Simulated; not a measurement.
# GeP₂H (quartet): correlated methods under varied settings, part 2 of 2

Gaussian basis; the settings change from run to run. The steps go on from the part before.

### Step 9. BCCD(T)/cc-pVDZ

Input file in.yaml:

```yaml
crystal:
  periodic: [false, false, false]
  atoms:
    - {symbol: P, position_ang: [0.000000, -0.744588, 1.759041]}
    - {symbol: Ge, position_ang: [0.000000, 0.588281, 0.024091]}
    - {symbol: P, position_ang: [0.000000, -0.643960, -1.905161]}
    - {symbol: H, position_ang: [0.000000, 0.273623, 2.754085]}
basis:
  gaussian: {orbitals: cc-pVDZ}
magnetization: {spin_polarized: false, initial_magnetization: 3}
hamiltonian: {xc: {name: B3LYP}}
correlation: {method: bccd_t, electrons: outside_noble_gas}
accuracy: high
```

The run is started by

```bash
dft run in.yaml --threads 1 --pin off --events-out ev --progress --plain --max-ram 2393MiB
```

The log of the run:

```text
Functional definition: B3LYP
  name "B3LYP"
  cite "Stephens, Devlin, Chabalowski & Frisch, J. Phys. Chem. 98, 11623 (1994) doi:10.1021/j100096a001"
  cite "Becke, Phys. Rev. A 38, 3098 (1988) doi:10.1103/PhysRevA.38.3098"
  cite "Lee, Yang & Parr, Phys. Rev. B 37, 785 (1988) doi:10.1103/PhysRevB.37.785"
  cite "Vosko, Wilk & Nusair, Can. J. Phys. 58, 1200 (1980) doi:10.1139/p80-159"
  parameter a0 = 0.2
  parameter ax = 0.72
  parameter ac = 0.81
  exchange = (1 - a0 - ax)*slater_x + ax*b88_x + a0*exact_x
  correlation = (1 - ac)*vwn_rpa_c + ac*lyp_c
1423 factors; integrals over basis functions are off by at most 4.6e-9 eV
mean field evaluation 1: about -75109.8074 eV, gradient 1.4e1 eV
mean field evaluation 2: about -75109.8801 eV, gradient 1.4e1 eV
mean field evaluation 4: about -75109.7231 eV, gradient 1.2e1 eV
mean field evaluation 8: about -75110.7785 eV, gradient 4.6e-1 eV
mean field evaluation 16: about -75110.7814 eV, gradient 2.4e-3 eV
mean field evaluation 32: about -75110.6914 eV, gradient 1.4e0 eV
mean field -75110.78137851 eV, -2760.2703037442 hartree, gradient 8.7e-8 eV, S^2 3.750000; 5 other end points of the search recorded, 0 dependent functions left out
mean field evaluation 64: about -75030.8558 eV, gradient 2.7e0 eV
mean field evaluation 96: about -75031.1694 eV, gradient 2.6e-1 eV
mean field evaluation 128: about -75031.1799 eV, gradient 3.8e-2 eV
mean field evaluation 160: about -75031.0817 eV, gradient 1.1e0 eV
24 core orbitals not correlated: weight in the atoms' cores, before any rotation towards them, 0.999 or more for the frozen orbitals, at most 0.000 for the correlated occupied ones
reference -75029.73796953 eV, -2757.2920133971 hartree; 9, 6 occupied and 35, 38 virtual orbitals, 1423 factors
second order -8.18364019 eV of doubles, -0.54690774 eV of singles
cycle   1  -8.87344719 eV  change   -1.4e-1 eV  update   1.3e-1
cycle   2  -9.16254463 eV  change   -2.9e-1 eV  update   6.7e-2
cycle   3  -9.29237559 eV  change   -1.3e-1 eV  update   2.6e-2
cycle   4  -9.32077096 eV  change   -2.8e-2 eV  update   1.3e-2
cycle   5  -9.31974392 eV  change    1.0e-3 eV  update   7.5e-3
cycle   6  -9.31862435 eV  change    1.1e-3 eV  update   3.9e-3
cycle   7  -9.31767715 eV  change    9.5e-4 eV  update   2.6e-3
cycle   8  -9.31886685 eV  change   -1.2e-3 eV  update   1.7e-3
cycle   9  -9.31884293 eV  change    2.4e-5 eV  update   1.1e-3
cycle  10  -9.31852146 eV  change    3.2e-4 eV  update   7.2e-4
cycle  11  -9.31869747 eV  change   -1.8e-4 eV  update   4.6e-4
cycle  12  -9.31855711 eV  change    1.4e-4 eV  update   2.2e-4
cycle  13  -9.31868077 eV  change   -1.2e-4 eV  update   1.0e-4
cycle  14  -9.31871738 eV  change   -3.7e-5 eV  update   6.1e-5
cycle  15  -9.31871092 eV  change    6.5e-6 eV  update   3.6e-5
cycle  16  -9.31872554 eV  change   -1.5e-5 eV  update   2.0e-5
cycle  17  -9.31872891 eV  change   -3.4e-6 eV  update   1.2e-5
cycle  18  -9.31872678 eV  change    2.1e-6 eV  update   7.0e-6
cycle  19  -9.31872805 eV  change   -1.3e-6 eV  update   4.4e-6
cycle  20  -9.31872830 eV  change   -2.5e-7 eV  update   2.8e-6
cycle  21  -9.31872769 eV  change    6.1e-7 eV  update   1.7e-6
cycle  22  -9.31872811 eV  change   -4.2e-7 eV  update   1.0e-6
cycle  23  -9.31872807 eV  change    4.1e-8 eV  update   4.6e-7
cycle  24  -9.31872801 eV  change    5.3e-8 eV  update   2.5e-7
cycle  25  -9.31872815 eV  change   -1.4e-7 eV  update   1.6e-7
cycle  26  -9.31872816 eV  change   -4.8e-9 eV  update   1.0e-7
cycle  27  -9.31872816 eV  change   3.9e-10 eV  update   6.9e-8
cycle  28  -9.31872818 eV  change   -2.4e-8 eV  update   5.6e-8
cycle  29  -9.31872800 eV  change    1.8e-7 eV  update   1.4e-7
cycle  30  -9.31872802 eV  change   -1.7e-8 eV  update   5.7e-8
cycle  31  -9.31872802 eV  change   -1.9e-9 eV  update   3.1e-8
cycle  32  -9.31872803 eV  change   -6.3e-9 eV  update   2.0e-8
cycle  33  -9.31872803 eV  change   -5.4e-9 eV  update   1.2e-8
cycle  34  -9.31872804 eV  change   -5.3e-9 eV  update   9.1e-9
cycle  35  -9.31872804 eV  change   5.7e-11 eV  update   5.8e-9
cycle  36  -9.31872804 eV  change    1.0e-9 eV  update   3.6e-9
cycle  37  -9.31872803 eV  change   3.9e-10 eV  update   1.7e-9
perturbative correction -0.44261782 eV, -0.0162659048 hartree
Total energy: -75039.49931538 eV, -2757.6507362407 hartree
```

It took 34 s on 1 thread of Intel Xeon Platinum 8488C, shared host; peak memory 0.42 GiB.

From the report: correlation -9.7613 eV; largest double amplitude 0.12.

### Step 10. CCSD(T)/cc-pVDZ

in.yaml, as its differences from that of step 9:

```diff
@@ -9,5 +9,5 @@
   gaussian: {orbitals: cc-pVDZ}
-magnetization: {spin_polarized: false, initial_magnetization: 3}
-hamiltonian: {xc: {name: B3LYP}}
-correlation: {method: bccd_t, electrons: outside_noble_gas}
-accuracy: high
+magnetization: {spin_polarized: true, initial_magnetization: 3}
+hamiltonian: {xc: {name: PBE0}}
+correlation: {method: ccsd_t, electrons: valence}
+output: {forces: true}
```

Same command.

The log of the run:

```text
Functional definition: PBE0
  name "PBE0"
  cite "Adamo & Barone, J. Chem. Phys. 110, 6158 (1999) doi:10.1063/1.478522"
  cite "Perdew, Burke & Ernzerhof, Phys. Rev. Lett. 77, 3865 (1996) doi:10.1103/PhysRevLett.77.3865"
  parent pbe
  parameter a = 0.25
  parameter kappa = 0.804
  parameter beta = 0.06672455060314922
  exchange = (1 - a)*pbe_x(kappa = kappa, mu = beta*pi^2/3) + a*exact_x
  correlation = pbe_c(beta = beta)
760 factors; integrals over basis functions are off by at most 8.3e-4 eV
mean field evaluation 1: about -75093.6999 eV, gradient 9.6e0 eV
mean field evaluation 2: about -75093.7463 eV, gradient 9.5e0 eV
mean field evaluation 4: about -75094.4655 eV, gradient 3.5e0 eV
mean field evaluation 8: about -75094.6020 eV, gradient 2.1e-1 eV
mean field evaluation 16: about -75094.6038 eV, gradient 4.2e-3 eV
mean field evaluation 32: about -75094.5061 eV, gradient 9.0e-1 eV
mean field -75094.60380124 eV, -2759.6757887450 hartree, gradient 8.1e-6 eV, S^2 3.822091; 5 other end points of the search recorded, 0 dependent functions left out
19 core orbitals not correlated: weight in the atoms' cores, before any rotation towards them, 1.000 or more for the frozen orbitals, at most 0.000 for the correlated occupied ones
reference -75030.37570335 eV, -2757.3154496829 hartree; 14, 11 occupied and 35, 38 virtual orbitals, 760 factors
second order -8.34148932 eV of doubles, -0.41694604 eV of singles
cycle   1  -8.90589413 eV  change   -1.5e-1 eV  update   1.1e-1
cycle   2  -9.23151224 eV  change   -3.3e-1 eV  update   4.1e-2
cycle   3  -9.34082764 eV  change   -1.1e-1 eV  update   2.0e-2
cycle   4  -9.34685751 eV  change   -6.0e-3 eV  update   1.0e-2
cycle   5  -9.34869681 eV  change   -1.8e-3 eV  update   6.5e-3
cycle   6  -9.34847836 eV  change    2.2e-4 eV  update   3.2e-3
cycle   7  -9.34830348 eV  change    1.7e-4 eV  update   1.5e-3
cycle   8  -9.34888848 eV  change   -5.8e-4 eV  update   9.0e-4
cycle   9  -9.34882766 eV  change    6.1e-5 eV  update   4.8e-4
cycle  10  -9.34877264 eV  change    5.5e-5 eV  update   2.7e-4
cycle  11  -9.34892741 eV  change   -1.5e-4 eV  update   1.3e-4
cycle  12  -9.34888318 eV  change    4.4e-5 eV  update   6.9e-5
cycle  13  -9.34892626 eV  change   -4.3e-5 eV  update   3.3e-5
cycle  14  -9.34890876 eV  change    1.7e-5 eV  update   1.7e-5
cycle  15  -9.34890396 eV  change    4.8e-6 eV  update   7.9e-6
cycle  16  -9.34890646 eV  change   -2.5e-6 eV  update   4.5e-6
cycle  17  -9.34890712 eV  change   -6.6e-7 eV  update   2.8e-6
cycle  18  -9.34890743 eV  change   -3.1e-7 eV  update   1.8e-6
cycle  19  -9.34890745 eV  change   -1.7e-8 eV  update   1.1e-6
cycle  20  -9.34890719 eV  change    2.6e-7 eV  update   6.4e-7
cycle  21  -9.34890735 eV  change   -1.6e-7 eV  update   3.2e-7
cycle  22  -9.34890744 eV  change   -9.4e-8 eV  update   1.7e-7
perturbative correction -0.49361473 eV, -0.0181400066 hartree
the calculation of the forces begins
Total energy: -75040.21822552 eV, -2757.6771557011 hartree
Atom 0 at     0.000000    -0.744588     1.759041 Å, force     0.000000    -0.477437     0.214446 eV/Å
Atom 1 at     0.000000     0.588281     0.024091 Å, force     0.000000     0.664225     0.212289 eV/Å
Atom 2 at     0.000000    -0.643960    -1.905161 Å, force     0.000000    -0.373226    -0.601848 eV/Å
Atom 3 at     0.000000     0.273623     2.754085 Å, force    -0.000000     0.186438     0.175112 eV/Å
Dipole moment:    -0.000000     0.209460    -0.016107 e Å
```

Wall time 30 s (1 thread of Intel Xeon Platinum 8488C, shared host).

From the report: ⟨S²⟩ of the determinant 3.822 (pure quartet: 3.75); correlation -9.8425 eV; T1 0.015; largest double amplitude 0.12. The orbitals are Kohn-Sham ones, so correlation energy and T1 don't compare with those on Hartree-Fock orbitals.

### Step 11. All runs side by side

```
                                      level         correlated  functions  energy (eV)   time
                         MP2 on UHF/cc-pVDZ            valence         68  -75038.4167   14 s
BCCD on ROHF/STO-3G (beside a point charge)  outside noble gas         37  -74183.2835  5.5 s
                    CCSD(T) on ROHF/cc-pVDZ  outside noble gas         68  -75039.7627   24 s
                        MP2 on ROHF/cc-pVDZ  outside noble gas         68  -75038.1535   16 s
                               CISD/cc-pVDZ  outside noble gas         68  -75038.2024   39 s
                    CCSD(T) on ROHF/cc-pVDZ            valence         68  -75040.2945  3.9 s
                               CISD/cc-pVDZ  outside noble gas         68  -75038.2026   41 s
        BCCD(T)/cc-pVDZ (on B3LYP orbitals)  outside noble gas         68  -75039.4993   34 s
         CCSD(T)/cc-pVDZ (on PBE0 orbitals)            valence         68  -75040.2182   30 s
```

### Step 12. Summary of results

This closing draws on all 2 parts.

```
quantity                           value
    runs                               9
quickest  CCSD(T) on ROHF/cc-pVDZ, 3.9 s
 slowest              CISD/cc-pVDZ, 41 s
```

In words: Total energies in different bases, with other cores or another treatment of relativity can't be set against each other. «valence» and «outside noble gas» are the program's key words; the logs give how many orbitals each freezes, and for Ga to Kr the 3d shell needn't follow the word's plain sense. CISD/cc-pVDZ took 10 times as long as CCSD(T) on ROHF/cc-pVDZ; the jobs differ in more than the method.
